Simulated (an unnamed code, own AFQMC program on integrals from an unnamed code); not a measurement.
**The tungsten atom (quintet): quantum Monte Carlo beside coupled cluster, def2-TZVPP**

Aim: compute the tungsten atom (quintet) with auxiliary-field quantum Monte Carlo on the same integrals as coupled cluster, and set the energies side by side.

Computed with the unnamed code, Gaussian basis, and an in-house AFQMC program on its integrals; all values are calculated. Level: def2-TZVPP, frozen cores.

To be run: PBE (unrestricted); r2SCAN (unrestricted); CCSD(T) on UHF; PBE0 (unrestricted); B3LYP (unrestricted); wB97M-V (unrestricted); B2PLYP (unrestricted); CCSDT(Q) on UHF; Phaseless AFQMC, CISD trial on UHF; Phaseless AFQMC, single-determinant trial on UHF; Free-projection AFQMC, CISD trial on UHF.

### Step 1. The atom

A free atom, in its lowest state of this spin that the program finds. No spin-orbit coupling is included. Elements past krypton take def2 core potentials.

1 atom, charge 0, spin multiplicity 5.

### Step 2. PBE (unrestricted)

in.yaml reads:

```yaml
crystal:
  periodic: [false, false, false]
  atoms:
    - {symbol: W, position_ang: [0.000000, 0.000000, 0.000000]}
basis:
  gaussian: {orbitals: def2-TZVPP}
magnetization: {spin_polarized: true, initial_magnetization: 4}
hamiltonian: {xc: {name: PBE}}
output: {orbitals: {seedname: orbitals}}
```

The run is started by

```
dft run in.yaml --threads 1 --pin off --events-out ev --progress --plain --max-ram 8192MiB --backend cpu
```

What it wrote:

```text
Functional definition: PBE
  name "PBE"
  cite "Perdew, Burke & Ernzerhof, Phys. Rev. Lett. 77, 3865 (1996) doi:10.1103/PhysRevLett.77.3865"
  parent pbe
  parameter kappa = 0.804
  parameter beta = 0.06672455060314922
  exchange = pbe_x(kappa = kappa, mu = beta*pi^2/3)
  correlation = pbe_c(beta = beta)
335 factors; their error is unknown
mean field evaluation 1: about -1821.2599 eV, gradient 8.1e0 eV
mean field evaluation 2: about -1821.0208 eV, gradient 1.1e1 eV
mean field evaluation 4: about -1821.6715 eV, gradient 1.5e0 eV
mean field evaluation 8: about -1821.8123 eV, gradient 2.3e-1 eV
mean field evaluation 16: about -1821.8095 eV, gradient 9.1e-5 eV
mean field evaluation 32: about -1821.3242 eV, gradient 4.8e0 eV
mean field evaluation 64: about -1821.6915 eV, gradient 6.4e-1 eV
mean field evaluation 96: about -1821.7920 eV, gradient 1.6e0 eV
mean field evaluation 128: about -1820.1643 eV, gradient 9.3e0 eV
mean field evaluation 160: about -1821.8094 eV, gradient 4.8e-2 eV
mean field -1821.80953431 eV, -66.9502655189 hartree, gradient 1.2e-5 eV, S^2 6.439902; 12 other end points of the search recorded, 0 dependent functions left out
reference -1821.80955878 eV, -66.9502664184 hartree; 9, 5 occupied and 47, 51 virtual orbitals, 335 factors
Total energy: -1821.80955878 eV, -66.9502664184 hartree
```

Wall time 8.5 s (1 thread of AMD EPYC 7R13 (Zen 3), shared host); peak memory 1.6 GiB.

From the report: ⟨S²⟩ of the determinant 6.440 (pure quintet: 6.00).

### Step 3. r2SCAN (unrestricted)

in.yaml: that of step 2 with these lines changed.

```diff
@@ -7,3 +7,2 @@
 magnetization: {spin_polarized: true, initial_magnetization: 4}
-hamiltonian: {xc: {name: PBE}}
-output: {orbitals: {seedname: orbitals}}
+hamiltonian: {xc: {name: r2SCAN}}
```

The command is unchanged.

What it wrote, shortened:

```text
Functional definition: r2SCAN
  name "r2SCAN"
  cite "Furness, Kaplan, Ning, Perdew & Sun, J. Phys. Chem. Lett. 11, 8208 (2020) doi:10.1021/acs.jpclett.0c02405"
  cite "Furness, Kaplan, Ning, Perdew & Sun, J. Phys. Chem. Lett. 11, 9248 (2020) doi:10.1021/acs.jpclett.0c03077"
  parent r2scan
[...]
335 factors; their error is unknown
[...]
mean field -1822.04435834 eV, -66.9588951428 hartree, gradient 1.7e-5 eV, S^2 6.639066; 7 other end points of the search recorded, 0 dependent functions left out
reference -1822.04437598 eV, -66.9588957913 hartree; 9, 5 occupied and 47, 51 virtual orbitals, 335 factors
Total energy: -1822.04437598 eV, -66.9588957913 hartree
```

Run time: 19 s. Hardware: 1 thread of AMD EPYC 7R13 (Zen 3), shared host; peak memory 1.6 GiB.

From the report: ⟨S²⟩ of the determinant 6.639 (pure quintet: 6.00). The determinant is far from a pure spin state, so its energy mixes those of several spin states (harmless only where they are near-degenerate, as at dissociation).

### Step 4. CCSD(T) on UHF

in.yaml: that of step 3 with these lines changed.

```diff
@@ -7,2 +7,2 @@
 magnetization: {spin_polarized: true, initial_magnetization: 4}
-hamiltonian: {xc: {name: r2SCAN}}
+correlation: {method: ccsd_t, electrons: outside_noble_gas, hamiltonian_folder: ham}
```

The run is started by

```
dft run in.yaml --threads 1 --pin off --events-out ev --progress --plain --max-ram 24576MiB --backend cuda --devices 0, --max-vram 18GiB
```

What it wrote, shortened:

```text
Functional definition: HF
  name "HF"
  cite "Fock, Z. Phys. 61, 126 (1930) doi:10.1007/BF01340294"
  parent pbe
[...]
367 factors; integrals over basis functions are off by at most 2.1e-4 eV
[...]
mean field -1804.70351988 eV, -66.3216310836 hartree, gradient 3.4e-6 eV, S^2 6.263196; 21 other end points of the search recorded, 0 dependent functions left out
determinant -1804.70351988 eV, -66.3216310836 hartree, with singles and doubles -1807.58698394 eV, -66.4275964333 hartree
determinant -1804.62551086 eV, -66.3187643048 hartree, with singles and doubles -1807.56228325 eV, -66.4266886997 hartree
determinant -1803.55153767 eV, -66.2792965184 hartree, with singles and doubles -1806.70392971 eV, -66.3951447890 hartree
determinant -1803.38825512 eV, -66.2732959953 hartree, with singles and doubles -1806.72930713 eV, -66.3960773918 hartree
determinant -1803.22045534 eV, -66.2671294670 hartree, with singles and doubles -1806.12228947 eV, -66.3737699043 hartree
determinant -1802.66742014 eV, -66.2468057981 hartree, with singles and doubles -1805.57969077 eV, -66.3538297698 hartree
determinant -1802.29933323 eV, -66.2332788538 hartree, with singles and doubles -1805.37355885 eV, -66.3462545615 hartree
determinant -1804.70351988 eV, -66.3216310836 hartree, with singles and doubles -1807.54828064 eV, -66.4261741133 hartree
determinant -1804.62551086 eV, -66.3187643048 hartree, with singles and doubles -1807.51839635 eV, -66.4250758857 hartree
4 core orbitals not correlated: weight in the atoms' cores, before any rotation towards them, 0.999 or more for the frozen orbitals, at most 0.000 for the correlated occupied ones
reference -1804.70351988 eV, -66.3216310836 hartree; 5, 1 occupied and 47, 51 virtual orbitals, 367 factors
second order -2.49004072 eV of doubles, -0.00000000 eV of singles
cycle   1  -2.84476158 eV  change   -8.2e-7 eV  update   3.2e-6
perturbative correction -0.14638400 eV, -0.0053795128 hartree
Total energy: -1807.69466546 eV, -66.4315536562 hartree
```

Run time: 30 s. Hardware: 1 × NVIDIA H100 80GB HBM3 with 1 thread of AMD EPYC 7R13 (Zen 3), shared host; peak host memory 1.6 GiB.

From the report: ⟨S²⟩ of the determinant 6.263 (pure quintet: 6.00); correlation -2.9911 eV; T1 0.022; largest double amplitude 0.09.

This run also writes the integrals to the folder ham.

### Step 5. PBE0 (unrestricted)

in.yaml reads:

```yaml
crystal:
  periodic: [false, false, false]
  atoms:
    - {symbol: W, position_ang: [0.000000, 0.000000, 0.000000]}
basis:
  gaussian: {orbitals: def2-TZVPP}
magnetization: {spin_polarized: true, initial_magnetization: 4}
hamiltonian: {xc: {name: PBE0}}
output: {orbitals: {seedname: orbitals}}
```

The run is started by

```
dft run in.yaml --threads 1 --pin off --events-out ev --progress --plain --max-ram 8192MiB --backend cpu
```

What it wrote, shortened:

```text
Functional definition: PBE0
  name "PBE0"
  cite "Adamo & Barone, J. Chem. Phys. 110, 6158 (1999) doi:10.1063/1.478522"
  cite "Perdew, Burke & Ernzerhof, Phys. Rev. Lett. 77, 3865 (1996) doi:10.1103/PhysRevLett.77.3865"
  parent pbe
[...]
400 factors; their error is unknown
[...]
mean field -1820.73226857 eV, -66.9106767334 hartree, gradient 1.4e-5 eV, S^2 6.404813; 18 other end points of the search recorded, 0 dependent functions left out
reference -1820.73228668 eV, -66.9106773987 hartree; 9, 5 occupied and 47, 51 virtual orbitals, 400 factors
Total energy: -1820.73228668 eV, -66.9106773987 hartree
```

Run time: 7 s. Hardware: 1 thread of AMD EPYC 7R13 (Zen 3), shared host; peak memory 1.6 GiB.

From the report: ⟨S²⟩ of the determinant 6.405 (pure quintet: 6.00).

### Step 6. B3LYP (unrestricted)

in.yaml: that of step 5 with these lines changed.

```diff
@@ -7,3 +7,2 @@
 magnetization: {spin_polarized: true, initial_magnetization: 4}
-hamiltonian: {xc: {name: PBE0}}
-output: {orbitals: {seedname: orbitals}}
+hamiltonian: {xc: {name: B3LYP}}
```

The command is unchanged.

What it wrote, shortened:

```text
Functional definition: B3LYP
  name "B3LYP"
  cite "Stephens, Devlin, Chabalowski & Frisch, J. Phys. Chem. 98, 11623 (1994) doi:10.1021/j100096a001"
  cite "Becke, Phys. Rev. A 38, 3098 (1988) doi:10.1103/PhysRevA.38.3098"
  cite "Lee, Yang & Parr, Phys. Rev. B 37, 785 (1988) doi:10.1103/PhysRevB.37.785"
  cite "Vosko, Wilk & Nusair, Can. J. Phys. 58, 1200 (1980) doi:10.1139/p80-159"
[...]
380 factors; their error is unknown
[...]
mean field -1821.69774094 eV, -66.9461571883 hartree, gradient 7.5e-6 eV, S^2 6.180908; 10 other end points of the search recorded, 0 dependent functions left out
reference -1821.69788144 eV, -66.9461623517 hartree; 9, 5 occupied and 47, 51 virtual orbitals, 380 factors
Total energy: -1821.69788144 eV, -66.9461623517 hartree
```

It took 3.9 s on 1 thread of AMD EPYC 7R13 (Zen 3), shared host; peak memory 1.6 GiB.

From the report: ⟨S²⟩ of the determinant 6.181 (pure quintet: 6.00).

### Step 7. wB97M-V (unrestricted)

in.yaml: that of step 6 with these lines changed.

```diff
@@ -7,2 +7,3 @@
 magnetization: {spin_polarized: true, initial_magnetization: 4}
-hamiltonian: {xc: {name: B3LYP}}
+hamiltonian: {xc: {name: wB97M-V}}
+output: {orbitals: {seedname: orbitals}}
```

Same command.

What it wrote, shortened:

```text
Functional definition: wB97M-V
  name "wB97M-V"
  cite "Mardirossian & Head-Gordon, J. Chem. Phys. 144, 214110 (2016) doi:10.1063/1.4952647"
  cite "Becke, J. Chem. Phys. 107, 8554 (1997) doi:10.1063/1.475007"
  cite "Vydrov & Van Voorhis, J. Chem. Phys. 133, 244103 (2010) doi:10.1063/1.3521275"
  # Of w^i u^j: cxij and so on, Table III.
[...]
  gx(w, u) = 1 - cx + cx01*u + cx10*w
  gss(w, u) = css00 + css04*u^4 + css10*w + css20*w^2 + css43*w^4*u^3
  gos(w, u) = cos00 + cos10*w + (cos20 + cos21*u)*w^2 + (cos60 + cos61*u)*w^6
[...]
      + integral(e_c_pw_mod_opposite_spin*gos(b97_w_opposite, b97_u_opposite)) + vv10(b, c)
340 factors; their error is unknown
75 factors; integrals over basis functions are off by at most 4.3e-5 eV
[...]
mean field -1818.66678587 eV, -66.8347716440 hartree, gradient 3.7e-6 eV, S^2 6.073646; 7 other end points of the search recorded, 0 dependent functions left out
reference -1818.66681409 eV, -66.8347726812 hartree; 9, 5 occupied and 47, 51 virtual orbitals, 340 factors
Total energy: -1818.66681409 eV, -66.8347726812 hartree
```

It took 18 s on 1 thread of AMD EPYC 7R13 (Zen 3), shared host; peak memory 1.6 GiB.

From the report: ⟨S²⟩ of the determinant 6.074 (pure quintet: 6.00).

### Step 8. B2PLYP (unrestricted)

in.yaml: that of step 7 with these lines changed.

```diff
@@ -7,3 +7,3 @@
 magnetization: {spin_polarized: true, initial_magnetization: 4}
-hamiltonian: {xc: {name: wB97M-V}}
-output: {orbitals: {seedname: orbitals}}
+hamiltonian: {xc: {name: B2PLYP}}
+correlation: {electrons: outside_noble_gas}
```

The command is unchanged.

What it wrote, shortened:

```text
Functional definition: B2PLYP
  name "B2PLYP"
  cite "Grimme, J. Chem. Phys. 124, 034108 (2006) doi:10.1063/1.2148954"
  cite "Becke, Phys. Rev. A 38, 3098 (1988) doi:10.1103/PhysRevA.38.3098"
  cite "Lee, Yang & Parr, Phys. Rev. B 37, 785 (1988) doi:10.1103/PhysRevB.37.785"
[...]
367 factors; integrals over basis functions are off by at most 2.1e-4 eV
[...]
mean field -1814.84994805 eV, -66.6945054413 hartree, gradient 2.3e-6 eV, S^2 6.177282; 10 other end points of the search recorded, 0 dependent functions left out
4 core orbitals not correlated: weight in the atoms' cores, before any rotation towards them, 1.000 or more for the frozen orbitals, at most 0.000 for the correlated occupied ones
reference -1814.85003758 eV, -66.6945087315 hartree; 5, 1 occupied and 47, 51 virtual orbitals, 367 factors
second order -3.16997387 eV of doubles, -0.00000000 eV of singles
Total energy: -1815.70593052 eV, -66.7259622170 hartree
```

It took 6.5 s on 1 thread of AMD EPYC 7R13 (Zen 3), shared host; peak memory 1.6 GiB.

From the report: ⟨S²⟩ of the determinant 6.177 (pure quintet: 6.00).

(Part 1 of 2 ends here.)
